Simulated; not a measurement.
# CaNi2Ge2: one candidate structure, part 2 of 2

Aim: relax CaNi2Ge2 from this start, structure listed in a database for this formula (I4/mmm, No. 139), and see where it ends.

DFT PBE, scalar-relativistic, plane waves, PAW. The steps go on from the part before.

## Step 3: Full relaxation

Input file input.yaml:

```yaml
crystal:
  lattice:
    - [-2.0264353521, 2.0264353521, 4.9885328284]
    - [2.0264353521, -2.0264353521, 4.9885328284]
    - [2.0264353521, 2.0264353521, -4.9885328284]
  atoms:
    - { symbol: Ca, position: [0.0, 0.0, 0.0] }
    - { symbol: Ni, position: [0.75, 0.25, 0.5] }
    - { symbol: Ni, position: [0.25, 0.75, 0.5] }
    - { symbol: Ge, position: [0.3679781, 0.3679781, 0.0] }
    - { symbol: Ge, position: [0.6320219, 0.6320219, 0.0] }
basis:
  ecutwfc: 420
kpoints:
  mp_grid: { grid: [14, 14, 14] }
hamiltonian:
  xc: pbe
scf:
  occupations: { method: gaussian, width: 0.1 }
output:
  forces: true
  stress: true
  eigenvalues: true
relax:
  adjacent_minimum: "off"
  f_tol: 0.01
  max_steps: 80
  cell: { stress_tol: 0.05 }
```

Run with:

```bash
$ dft run input.yaml --threads 1 --pin off --max-ram 2560MiB --backend cpu --events-out ev --progress --plain --runs-dir out
```

Standard output:

```text
Warning: RAYON_NUM_THREADS=1 ignored (pool sized by the plan → 1); use --threads N
basis.fft_grid_basis auto: the FFT boxes are laid along the combinations [[1, 0, 1], [0, 1, 1], [0, 0, 1]] of the cell's own vectors, 4.053, 4.053 and 5.753 Å long. The dense box has 30×30×40 points. Along the cell's own vectors, as sized, it would have 40×40×40, 1.78 times as many. Of the 16 symmetry operations that the crystal satisfies within crystal.symmetry.tolerance (time reversal apart; of a slab, those that keep its plane) the dense box along the cell's own vectors carries 16, and the one as laid loses 12 of those. basis.fft_grid_basis: typed keeps the cell's own vectors: state it where this run's energies or levels are differenced outside the engine with another run's, or held beside a run that keeps those vectors.
Engine: dft, aarch64-unknown-linux-gnu
Pseudopotentials: kind: paw
Pseudopotential: Ca, paw, valence charge 10, recommended cutoff 420 eV (normal), Ca.paw
Pseudopotential: Ni, paw, valence charge 18, recommended cutoff 420 eV (normal), Ni.paw
Pseudopotential: Ge, paw, valence charge 14, recommended cutoff 420 eV (normal), Ge.paw
Functional definition: PBE
  parameter kappa = 0.804
  parameter beta = 0.06672455060314922
  exchange = pbe_x(kappa = kappa, mu = beta*pi^2/3)
  correlation = pbe_c(beta = beta)
Crystal: 5 atoms, lattice volume = 81.940 Å³
Basis set: ecut = 420 eV, 1621 PW (Γ), FFT grids on a1+a3, a2+a3, a3, exchange–correlation on 60×60×80 points (8 copies of the dense FFT grid, shifted against one another)
Bands: 45, of which v1, the nominal top of the filled ones, is band 37 counted from 1 (36 counted from 0)
Symmetry: 16 space group operations
Space group: I4/mmm (ITA 139), of the structure as read, at distance tolerance 4.3e-5 Å
k-points: 244 of 2744
Non-local potential: Ca, projectors of the file, l = 0: 3, l = 1: 2, l = 2: 2
Non-local potential: Ni, projectors of the file, l = 0: 3, l = 1: 2, l = 2: 3, l = 3: 1
Non-local potential: Ge, projectors of the file, l = 0: 2, l = 1: 2, l = 2: 3, l = 3: 1
PAW form: soft (Blöchl's): semilocal exchange-correlation on the pseudo side does not see the compensation charge
PAW one-centre angular grid: Ca, 110 points (default); XC on 64 Gauss nodes
PAW one-centre angular grid: Ni, 590 points (default); XC on 64 Gauss nodes
PAW one-centre angular grid: Ge, 590 points (default); XC on 64 Gauss nodes
Initial density: superposition of atomic densities (neutral atoms: chi_scale 0, normalization atom), corrected by the library's trained network
Initial wavefunctions: pseudopotential atomic-orbital guess
Functional: x = pbe(κ = 0.804, μ = 0.2195149727645171), c = pbe(β = 0.06672455060314922)
SCF iter   1: F=—  HF=-22088.976538 eV  |F-HF|=—  |Δ(HF+E_count)|=         —  Δρ=3.80e-3  dr2=1.21e-2  ethr=1.77e-3  ⟨swp⟩=7.0  Hψ=44241  notcnv=0  defer=52
preconditioner: auto → Kerker (q_TF=auto, 2.682 Å⁻¹)  [metal: Δε(μ)=0.001 eV  Ē_g=16.171 eV  σ=0.100 eV  W_gap=0.01  n_scr=32 (ndim 8)  ℏωp=30.7 eV  f_vac=0.000  D(μ)=3.30/eV (n_scr^D=32)]
SCF iter   2: F=—  HF=-22088.977192 eV  |F-HF|=—  |Δ(HF+E_count)|=   6.54e-4  Δρ=1.09e-3  dr2=4.09e-4  ethr=1.63e-5  ⟨swp⟩=2.0  Hψ=16303  notcnv=0  defer=80
SCF iter   3: F=—  HF=-22088.977194 eV  |F-HF|=—  |Δ(HF+E_count)|=   2.05e-6  Δρ=4.46e-4  dr2=6.33e-5  ethr=5.52e-7  ⟨swp⟩=2.0  Hψ=16073  notcnv=0  defer=80
SCF iter   4: F=—  HF=-22088.977219 eV  |F-HF|=—  |Δ(HF+E_count)|=   2.48e-5  Δρ=1.11e-4  dr2=9.19e-6  ethr=8.55e-8  ⟨swp⟩=2.0  Hψ=14147  notcnv=0  defer=80
SCF iter   5: F=—  HF=-22088.977221 eV  |F-HF|=—  |Δ(HF+E_count)|=   1.50e-6  Δρ=3.55e-5  dr2=1.27e-6  ethr=1.24e-8  ⟨swp⟩=2.8  Hψ=18082  notcnv=0  defer=80
SCF iter   6: F=—  HF=-22088.977221 eV  |F-HF|=—  |Δ(HF+E_count)|=   5.12e-8  Δρ=2.87e-5  dr2=7.93e-7  ethr=1.72e-9  ⟨swp⟩=2.0  Hψ=12874  notcnv=0  defer=80
SCF iter   7: F=—  HF=-22088.977220 eV  |F-HF|=—  |Δ(HF+E_count)|=   4.61e-8  Δρ=1.61e-5  dr2=2.57e-7  ethr=1.07e-9  ⟨swp⟩=2.0  Hψ=16781  notcnv=0  defer=80
SCF iter   8: F=-22088.977220 eV  HF=-22088.977220 eV  |F-HF|=2.54e-8  |Δ(HF+E_count)|=   1.99e-8  Δρ=4.21e-6  dr2=2.85e-8  ethr=1.35e-10  ⟨swp⟩=7.0  Hψ=38932  notcnv=0
SCF 1 converged in 8 iterations: F = -22088.977220 eV  dr2 = 2.85e-8
relax step   1: F+E_penalty+E_count = -22088.97722042 eV  Δ(F+E_penalty+E_count) = +0.000e0 eV  max|allowed force component| = 2.058e-1 eV/Å  Δτ_max = 0.0000 Å  P = +2.990 GPa  Ω = 81.940 Å³  (8 SCF iters, dr2 threshold 1.00e-7 eV, accepted)
Crystal: 5 atoms, lattice volume = 83.770 Å³
Basis set: ecut = 420 eV, 1677 PW (Γ), FFT grids on a1+a3, a2+a3, a3, exchange–correlation on 60×60×80 points (8 copies of the dense FFT grid, shifted against one another)
Initial density: handed on by an earlier stage of this run
Initial wavefunctions: those handed on with the density
iter 1 solved again at ethr=5.73e-6 eV; its pass at ethr=3.10e-3 eV (dr2=4.24e-3 eV) is discarded
SCF iter   1: F=—  HF=-22088.997137 eV  |F-HF|=—  |Δ(HF+E_count)|=         —  Δρ=2.45e-3  dr2=4.58e-3  ethr=5.73e-6  ⟨swp⟩=1.7  Hψ=50614  notcnv=0
preconditioner: auto → Kerker (q_TF=auto, 2.672 Å⁻¹)  [metal: Δε(μ)=0.001 eV  Ē_g=16.104 eV  σ=0.100 eV  W_gap=0.01  n_scr=32 (ndim 8)  ℏωp=30.4 eV  f_vac=0.000  D(μ)=3.28/eV (n_scr^D=32)]
SCF iter   2: F=—  HF=-22088.996589 eV  |F-HF|=—  |Δ(HF+E_count)|=   5.48e-4  Δρ=8.24e-4  dr2=8.28e-4  ethr=5.73e-6  ⟨swp⟩=1.1  Hψ=11007  notcnv=0
SCF iter   3: F=—  HF=-22088.996409 eV  |F-HF|=—  |Δ(HF+E_count)|=   1.80e-4  Δρ=2.94e-4  dr2=1.41e-4  ethr=1.12e-6  ⟨swp⟩=1.8  Hψ=11989  notcnv=0
SCF iter   4: F=—  HF=-22088.996360 eV  |F-HF|=—  |Δ(HF+E_count)|=   4.92e-5  Δρ=1.56e-4  dr2=1.90e-5  ethr=1.90e-7  ⟨swp⟩=2.0  Hψ=14814  notcnv=0
SCF iter   5: F=—  HF=-22088.996357 eV  |F-HF|=—  |Δ(HF+E_count)|=   3.29e-6  Δρ=4.02e-5  dr2=1.37e-6  ethr=2.57e-8  ⟨swp⟩=2.0  Hψ=16847  notcnv=0
SCF iter   6: F=-22088.996356 eV  HF=-22088.996356 eV  |F-HF|=1.10e-7  |Δ(HF+E_count)|=   7.39e-7  Δρ=2.00e-5  dr2=3.07e-7  ethr=6.76e-10  ⟨swp⟩=5.6  Hψ=46144  notcnv=0
SCF 2 converged in 6 iterations: F = -22088.996356 eV  dr2 = 3.07e-7
relax step   2: F+E_penalty+E_count = -22088.99635603 eV  Δ(F+E_penalty+E_count) = -1.914e-2 eV  max|allowed force component| = 1.219e-1 eV/Å  Δτ_max = 0.0058 Å  P = +0.745 GPa  Ω = 83.770 Å³  energy of the carried Pulay correction = -4.174e-4 eV  (6 SCF iters, dr2 threshold 5.00e-7 eV, accepted)
Crystal: 5 atoms, lattice volume = 84.252 Å³
iter 1 solved again at ethr=6.55e-7 eV; its pass at ethr=3.10e-3 eV (dr2=4.85e-4 eV) is discarded
SCF iter   1: F=—  HF=-22088.998442 eV  |F-HF|=—  |Δ(HF+E_count)|=         —  Δρ=7.88e-4  dr2=3.76e-4  ethr=6.55e-7  ⟨swp⟩=2.0  Hψ=46172  notcnv=0
preconditioner: auto → Kerker (q_TF=auto, 2.670 Å⁻¹)  [metal: Δε(μ)=0.010 eV  Ē_g=16.057 eV  σ=0.100 eV  W_gap=0.06  n_scr=32 (ndim 8)  ℏωp=30.3 eV  f_vac=0.000  D(μ)=3.34/eV (n_scr^D=32)]
SCF iter   2: F=—  HF=-22088.998381 eV  |F-HF|=—  |Δ(HF+E_count)|=   6.11e-5  Δρ=2.69e-4  dr2=5.91e-5  ethr=5.09e-7  ⟨swp⟩=1.1  Hψ=11001  notcnv=0
SCF iter   3: F=—  HF=-22088.998369 eV  |F-HF|=—  |Δ(HF+E_count)|=   1.26e-5  Δρ=1.00e-4  dr2=1.07e-5  ethr=7.98e-8  ⟨swp⟩=1.6  Hψ=11581  notcnv=0
SCF iter   4: F=—  HF=-22088.998367 eV  |F-HF|=—  |Δ(HF+E_count)|=   1.97e-6  Δρ=5.70e-5  dr2=2.53e-6  ethr=1.45e-8  ⟨swp⟩=2.0  Hψ=14565  notcnv=0
iter 5 did not close the SCF: its close was put off for the readings that it lacked (scf_convergence_deferred on its scf_iter line)
SCF iter   5: F=-22088.998366 eV  HF=-22088.998366 eV  |F-HF|=2.80e-7  |Δ(HF+E_count)|=   2.72e-7  Δρ=1.43e-5  dr2=1.61e-7  ethr=3.42e-9  ⟨swp⟩=2.0  Hψ=14276  notcnv=0
SCF iter   6: F=-22088.998366 eV  HF=-22088.998366 eV  |F-HF|=4.07e-10  |Δ(HF+E_count)|=   7.79e-8  Δρ=4.60e-6  dr2=1.49e-8  ethr=2.18e-10  ⟨swp⟩=2.4  Hψ=38420  notcnv=0
SCF 3 converged in 6 iterations: F = -22088.998366 eV  dr2 = 1.49e-8
relax step   3: F+E_penalty+E_count = -22088.99836633 eV  Δ(F+E_penalty+E_count) = -2.010e-3 eV  max|allowed force component| = 3.530e-2 eV/Å  Δτ_max = 0.0038 Å  P = +0.060 GPa  Ω = 84.252 Å³  energy of the carried Pulay correction = -5.257e-4 eV  (6 SCF iters, dr2 threshold 5.00e-7 eV, accepted)
Crystal: 5 atoms, lattice volume = 84.256 Å³
iter 1 solved again at ethr=1.07e-8 eV; its pass at ethr=3.10e-3 eV (dr2=7.92e-6 eV) is discarded
SCF iter   1: F=—  HF=-22088.998503 eV  |F-HF|=—  |Δ(HF+E_count)|=         —  Δρ=1.72e-4  dr2=8.78e-6  ethr=1.07e-8  ⟨swp⟩=2.8  Hψ=45500  notcnv=0
preconditioner: auto → Kerker (q_TF=auto, 2.670 Å⁻¹)  [metal: Δε(μ)=0.007 eV  Ē_g=16.049 eV  σ=0.100 eV  W_gap=0.04  n_scr=32 (ndim 8)  ℏωp=30.3 eV  f_vac=0.000  D(μ)=3.36/eV (n_scr^D=32)]
SCF iter   2: F=—  HF=-22088.998486 eV  |F-HF|=—  |Δ(HF+E_count)|=   1.72e-5  Δρ=9.60e-5  dr2=4.08e-6  ethr=1.07e-8  ⟨swp⟩=1.0  Hψ=10980  notcnv=0
SCF iter   3: F=—  HF=-22088.998486 eV  |F-HF|=—  |Δ(HF+E_count)|=   1.05e-7  Δρ=1.75e-5  dr2=2.74e-7  ethr=5.52e-9  ⟨swp⟩=1.1  Hψ=11003  notcnv=0
SCF iter   4: F=—  HF=-22088.998486 eV  |F-HF|=—  |Δ(HF+E_count)|=   8.54e-8  Δρ=9.38e-6  dr2=1.25e-7  ethr=3.70e-10  ⟨swp⟩=2.0  Hψ=19318  notcnv=0
iter 5 did not close the SCF: its close was put off for the readings that it lacked (scf_convergence_deferred on its scf_iter line)
SCF iter   5: F=-22088.998486 eV  HF=-22088.998486 eV  |F-HF|=9.09e-9  |Δ(HF+E_count)|=   1.72e-8  Δρ=3.04e-6  dr2=9.71e-9  ethr=1.69e-10  ⟨swp⟩=2.2  Hψ=16564  notcnv=0
SCF iter   6: F=-22088.998486 eV  HF=-22088.998486 eV  |F-HF|=2.16e-9  |Δ(HF+E_count)|=  5.75e-10  Δρ=1.61e-6  dr2=1.82e-9  ethr=1.31e-11  ⟨swp⟩=2.0  Hψ=32536  notcnv=0
SCF 4 converged in 6 iterations: F = -22088.998486 eV  dr2 = 1.82e-9
relax step   4: F+E_penalty+E_count = -22088.99848583 eV  Δ(F+E_penalty+E_count) = -1.195e-4 eV  max|allowed force component| = 4.330e-3 eV/Å  Δτ_max = 0.0026 Å  P = -0.007 GPa  Ω = 84.256 Å³  energy of the carried Pulay correction = -5.266e-4 eV  (6 SCF iters, dr2 threshold 7.79e-8 eV, accepted)
Initial wavefunctions: pseudopotential atomic-orbital guess (no wavefunctions were taken with the density)
iter 1 solved again at ethr=5.15e-6 eV; its pass at ethr=3.10e-3 eV (dr2=3.81e-3 eV) is discarded
SCF iter   1: F=—  HF=-22088.995000 eV  |F-HF|=—  |Δ(HF+E_count)|=         —  Δρ=8.85e-4  dr2=1.57e-5  ethr=5.15e-6  ⟨swp⟩=2.1  Hψ=65823  notcnv=0
eigensolver tolerance schedule: the retry pair's looser diagonalisation over-reported the residual by 240.95 of it (diagonalisation noise at 0.67 of the residual, at the tolerance the schedule requests for it); recorded, not acted on — ethr = c·dr2/N_el stays at c = 1.0e-1
SCF iter   2: F=—  HF=-22088.997959 eV  |F-HF|=—  |Δ(HF+E_count)|=   2.96e-3  Δρ=4.49e-4  dr2=3.57e-6  ethr=2.13e-8  ⟨swp⟩=2.0  Hψ=15996  notcnv=0
SCF iter   3: F=—  HF=-22088.998978 eV  |F-HF|=—  |Δ(HF+E_count)|=   1.02e-3  Δρ=3.59e-5  dr2=1.26e-7  ethr=4.83e-9  ⟨swp⟩=2.1  Hψ=15253  notcnv=0
SCF iter   4: F=—  HF=-22088.998983 eV  |F-HF|=—  |Δ(HF+E_count)|=   5.32e-6  Δρ=4.49e-6  dr2=1.27e-8  ethr=1.70e-10  ⟨swp⟩=2.4  Hψ=20249  notcnv=0
SCF iter   5: F=—  HF=-22088.998983 eV  |F-HF|=—  |Δ(HF+E_count)|=   6.03e-8  Δρ=1.76e-6  dr2=4.90e-9  ethr=1.71e-11  ⟨swp⟩=1.0  Hψ=10980  notcnv=0
SCF iter   6: F=—  HF=-22088.998983 eV  |F-HF|=—  |Δ(HF+E_count)|=   1.08e-9  Δρ=7.17e-7  dr2=1.16e-9  ethr=6.63e-12  ⟨swp⟩=1.1  Hψ=11012  notcnv=0
SCF iter   7: F=—  HF=-22088.998983 eV  |F-HF|=—  |Δ(HF+E_count)|=  2.04e-10  Δρ=2.80e-7  dr2=5.36e-11  ethr=1.57e-12  ⟨swp⟩=2.8  Hψ=17842  notcnv=0
SCF iter   8: F=-22088.998983 eV  HF=-22088.998983 eV  |F-HF|=0.00e0  |Δ(HF+E_count)|=  7.28e-12  Δρ=5.73e-8  dr2=5.36e-12  ethr=1.00e-12  ⟨swp⟩=4.0  Hψ=31908  notcnv=0
SCF 5 converged in 8 iterations: F = -22088.998983 eV  dr2 = 5.36e-12
relax step   5: F+E_penalty+E_count = -22088.99898310 eV  Δ(F+E_penalty+E_count) = -4.973e-4 eV  max|allowed force component| = 4.220e-3 eV/Å  Δτ_max = 0.0000 Å  P = -0.009 GPa  Ω = 84.256 Å³  stress off target by 9.67e-3 GPa  SCF on the basis re-selected at this cell (its energy is not comparable with the rows above)  (8 SCF iters)
basis re-selected at this cell: Δ(F+E_penalty+E_count) = -4.973e-4 eV, ΔP = -0.002 GPa vs the last step (what re-selecting the basis moved, of the pressure what is left beyond the Pulay correction that the steps carried, after the strain that the cell walked since its last selection, with what the two solves' SCF thresholds leave and, on support functions, any second-order correction that the steps lacked; it is no measure of the basis error at this ecutwfc). This SCF's stress stands 9.67e-3 GPa from its target on what of the cell is left free (relax.cell.stress_tol is 5.00e-2 GPa) and its largest allowed force component is 4.22e-3 eV/Å (relax.f_tol is 1.00e-2 eV/Å): within both
SCF converged after 8 iterations
Free energy (F): -22088.998983 eV
Harris-Foulkes:  -22088.998983 eV  (|F-HF|=0.00e0)
Internal energy: -22088.982199 eV  (E = F + TS)
E sigma→0 (E₀):  -22088.990591 eV
Entropy (-TS):   -0.016784 eV (-3.357 meV/atom)
Fermi energy:    12.110462 eV
--- Per-component energies (eV) ---
  E_band       = -1066.932877
  E_kinetic    = 1071.274330
  E_local      = -14555.924636  (includes V_loc(G=0)·N_el)
  E_nonlocal   = 2178.074535
  E_hartree    = 6257.418583
  E_xc         = -459.439200
  E_vxc        = -521.153191  (∫ρ·V_xc dr)
  E_paw        = -8164.570928  (= ΣΔE_a)
  E_vpaw       = -1754.042845  (= ΣTr[D̂ρ^β])
  E_aug_tail   = 0.001549  (compensation charges beyond the density's cutoff)
  E_ewald      = -8415.816433
  E_smearing   = -0.016784  (= −TS)
  E_closure    = 0.000000  (closes the sum)
  Σ components = -22088.998983   (vs F -22088.998983, Δ=0.00e0)
--- Forces (eV/Å), atoms counted from 1 ---
  atom   1  Ca     0.00000000     0.00000000     0.00000000
  atom   2  Ni     0.00000000     0.00000000     0.00000000
  atom   3  Ni     0.00000000     0.00000000     0.00000000
  atom   4  Ge     0.00000000    -0.00000000     0.00422011
  atom   5  Ge     0.00000000     0.00000000    -0.00422011
  max |Σ_I F_I| component: 1.91e-17 eV/Å
--- Stress (GPa, compression-positive) ---
       -0.009665      -0.000000      -0.000000
       -0.000000      -0.009665      -0.000000
        0.000000       0.000000      -0.007370
  P = ⅓ Tr σ = -0.0089 GPa (-0.089 kbar)
--- Band table (eV; the first three rows and the last of 244) ---
  k-point 0: bands = ["-90.9923", "-90.9897", "-51.4277", "-51.4277", "-51.4087", "-51.4087", "-51.3723", "-51.3687", "-28.5481", "-12.1353", "-12.0894", "-12.0894", "-12.0472", "-12.0472", "-12.0371", "-12.0351", "-12.0194", "-12.0125", "-12.0057", "-9.5886", "-9.5886", "-9.5574", "1.0280", "4.7127", "7.1443", "9.0728", "9.0728", "9.4870", "9.5652", "10.0840", "10.0840", "10.5971", "10.8309", "10.9064", "11.3082", "11.3098", "11.3098", "13.1805", "14.1551", "14.1551", "15.8878", "16.0953", "16.1198", "16.1278", "17.1065"]
  k-point 1: bands = ["-90.9923", "-90.9898", "-51.4278", "-51.4267", "-51.4097", "-51.4086", "-51.3722", "-51.3688", "-28.5478", "-12.1353", "-12.0898", "-12.0896", "-12.0475", "-12.0469", "-12.0369", "-12.0347", "-12.0196", "-12.0121", "-12.0059", "-9.5920", "-9.5910", "-9.5569", "1.1046", "4.6980", "7.2058", "8.9613", "9.0853", "9.5266", "9.5728", "9.9276", "10.1396", "10.5803", "10.7972", "10.8976", "10.9434", "11.2528", "11.5756", "12.8499", "13.7011", "14.5945", "16.0515", "16.1423", "16.2820", "16.7536", "17.1466"]
  k-point 2: bands = ["-90.9921", "-90.9900", "-51.4281", "-51.4238", "-51.4127", "-51.4084", "-51.3719", "-51.3690", "-28.5470", "-12.1354", "-12.0911", "-12.0901", "-12.0482", "-12.0463", "-12.0362", "-12.0335", "-12.0199", "-12.0113", "-12.0066", "-9.6010", "-9.5978", "-9.5552", "1.3253", "4.6607", "7.3542", "8.7152", "9.1207", "9.4346", "9.6009", "9.6072", "10.2833", "10.5500", "10.7081", "10.7103", "10.8549", "11.0951", "11.6871", "12.3674", "13.0705", "15.3648", "15.9954", "16.2246", "16.9945", "17.1481", "17.8418"]
  k-point 243: bands = ["-90.9923", "-90.9897", "-51.4277", "-51.4277", "-51.4087", "-51.4087", "-51.3723", "-51.3687", "-28.5480", "-12.1392", "-12.0965", "-12.0965", "-12.0415", "-12.0397", "-12.0397", "-12.0308", "-12.0134", "-12.0117", "-12.0072", "-9.5890", "-9.5890", "-9.5674", "2.2043", "2.4659", "7.9697", "9.2018", "9.2018", "9.5004", "9.7281", "9.7676", "9.7676", "10.2599", "10.8316", "11.2799", "11.2799", "11.3082", "13.4123", "13.4147", "14.8586", "14.9368", "15.3915", "15.3915", "16.0659", "16.8067", "17.3996"]
--- Relaxed structure (4 steps of the walk, 4 accepted, 1 SCFs on fresh bases) ---
  F+E_penalty+E_count = -22088.99898310 eV   max|allowed force component| = 4.220e-3 eV/Å   (the final SCF, on the basis selected at the relaxed cell)
  cell:  # Å, volume = 84.2558 Å³
    - [-2.0492734965571286, 2.0492734965571286, 5.015797336810643]
    - [2.0492734965571286, -2.0492734965571286, 5.015797336810643]
    - [2.0492734965571286, 2.0492734965571286, -5.015797336810643]
  atoms:
    - { symbol: Ca, position: [1.7387110956761885e-20, 1.7387110956761624e-20, -4.448330863381455e-34] }
    - { symbol: Ni, position: [0.75, 0.24999999999999997, 0.5] }
    - { symbol: Ni, position: [0.24999999999999997, 0.75, 0.5] }
    - { symbol: Ge, position: [0.36803407055665593, 0.36803407055665593, 3.296539172076036e-34] }
    - { symbol: Ge, position: [0.631965929443344, 0.631965929443344, 3.438481402711969e-34] }
```

Run time: 4.8 min. Hardware: 1 thread of Arm Neoverse V1, shared host; peak memory 0.85 GiB.

Relaxation path:

| step | energy from step 1 (eV/cell) | largest force component (eV/Å) | pressure (GPa) | volume (Å³) |
| --- | --- | --- | --- | --- |
| 1 | 0.0000 | 0.2058 | 2.99 | 81.94 |
| 2 | -0.0191 | 0.1219 | 0.75 | 83.77 |
| 3 | -0.0211 | 0.0353 | 0.06 | 84.25 |
| 4 | -0.0213 | 0.0043 | -0.01 | 84.26 |
| 5 | -0.0218 | 0.0042 | -0.01 | 84.26 |

Step 1 is the start. Step 5 repeats the geometry before it on a plane-wave basis chosen anew for that cell, so its energy need not be comparable with the rows above.

Lengths and angles in the start's conventional setting:

|  | before | after | change |
| --- | --- | --- | --- |
| a (Å) | 4.053 | 4.099 | +1.1 % |
| b (Å) | 4.053 | 4.099 | +1.1 % |
| c (Å) | 9.977 | 10.032 | +0.5 % |
| volume (Å³/atom) | 16.39 | 16.85 | +2.8 % |
| shortest distance (Å) | 2.343 | 2.367 | +1.0 % |
| space group (0.01 Å) | I4/mmm | I4/mmm | same |

Forces and stress were held to the start's 16 operations: a distortion of lower symmetry was not tested.

## Step 4: Results

What follows sums up all 2 parts. Changes of volume or cell count from the first structure of part 1.

Formation energies count from the elements, computed with the same settings in runs not shown here.

| quantity | value |
| --- | --- |
| cell (conventional) | a = 4.099 Å, b = 4.099 Å, c = 10.032 Å, α = 90.00°, β = 90.00°, γ = 90.00° |
| space group | I4/mmm (No. 139) |
| volume | 16.85 Å³/atom |
| gap on the mesh | none (metal) |
| formation energy from the elements | -0.545 eV/atom |

What this shows: The space group stayed I4/mmm, and from the first guess the volume went from 16.39 to 16.85 Å³/atom. With -0.55 eV/atom it lies under the elements, which doesn't yet make it stable against other compounds of them. A spin-polarised run here lost its starting moments, which speaks against magnetism, though one start doesn't rule it out.
